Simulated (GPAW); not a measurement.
# ScF3 in GPAW: the effect of target pressure

Crystal: ScF3.

```
CELL_PARAMETERS angstrom
4.01245 0.00000 0.00000
0.00000 4.01245 0.00000
0.00000 0.00000 4.01245
ATOMIC_POSITIONS crystal
Sc 0.00000 0.00000 0.00000
F 0.00000 0.00000 0.50000
F 0.00000 0.50000 0.00000
F 0.50000 0.00000 0.00000
```

Alike in all runs:

```yaml
Program: GPAW 26.7.0
Task: relaxation of cell and atoms
Functional: PBEsol
Potentials_or_basis: PAW data sets generated in the run's folder for this functional
Cutoff: 800 eV
Basis: pw
k_mesh: 7 × 7 × 7
Occupations: fermi-dirac, width 0.05 eV
Spin: no spin polarisation
```

Each run relaxes the cell or the atoms first.

```tsv
target pressure	target pressure	relaxed volume (Å³/atom)	gap on the mesh (eV)
0 GPa	-	16.06	6.33
2 GPa	2 GPa	15.76	6.43
5 GPa	5 GPa	15.36	6.55
10 GPa	10 GPa	14.80	6.74
20 GPa	20 GPa	?	?
30 GPa	30 GPa	13.23	7.27
```

Task: What does the run with target pressure 20 GPa give?

Result: Relaxed volume 13.91 Å³/atom; gap on the mesh 7.04 eV.

Worked out: In Murnaghan's law V^(-B') rises as a straight line in P. The other rows fit best with B' = 3.9, V0 = 16.06 Å³/atom and B0 = 104 GPa, which gives 13.91 Å³/atom at 20 GPa, against the run's 13.91. A parabola through the other rows of the gap on the mesh, of slope 0.0264 eV per GPa there, gives 7.05 eV, against the run's 7.04.

Caveats: the real-space grid changes only in steps as the cell moves; an odd mesh through Γ misses points on the zone boundary, where band edges often lie; the volume moved by over 15 % at a fixed basis, so the end points are rough (some runs).

Run times: 6 timed runs behind this (PBEsol cell relaxation; inputs of 4 atoms) took 96 s to 2.4 min of wall time each (median 2.2 min), on one thread of Arm Neoverse V1. The hosts were shared with other jobs, which can slow a run.
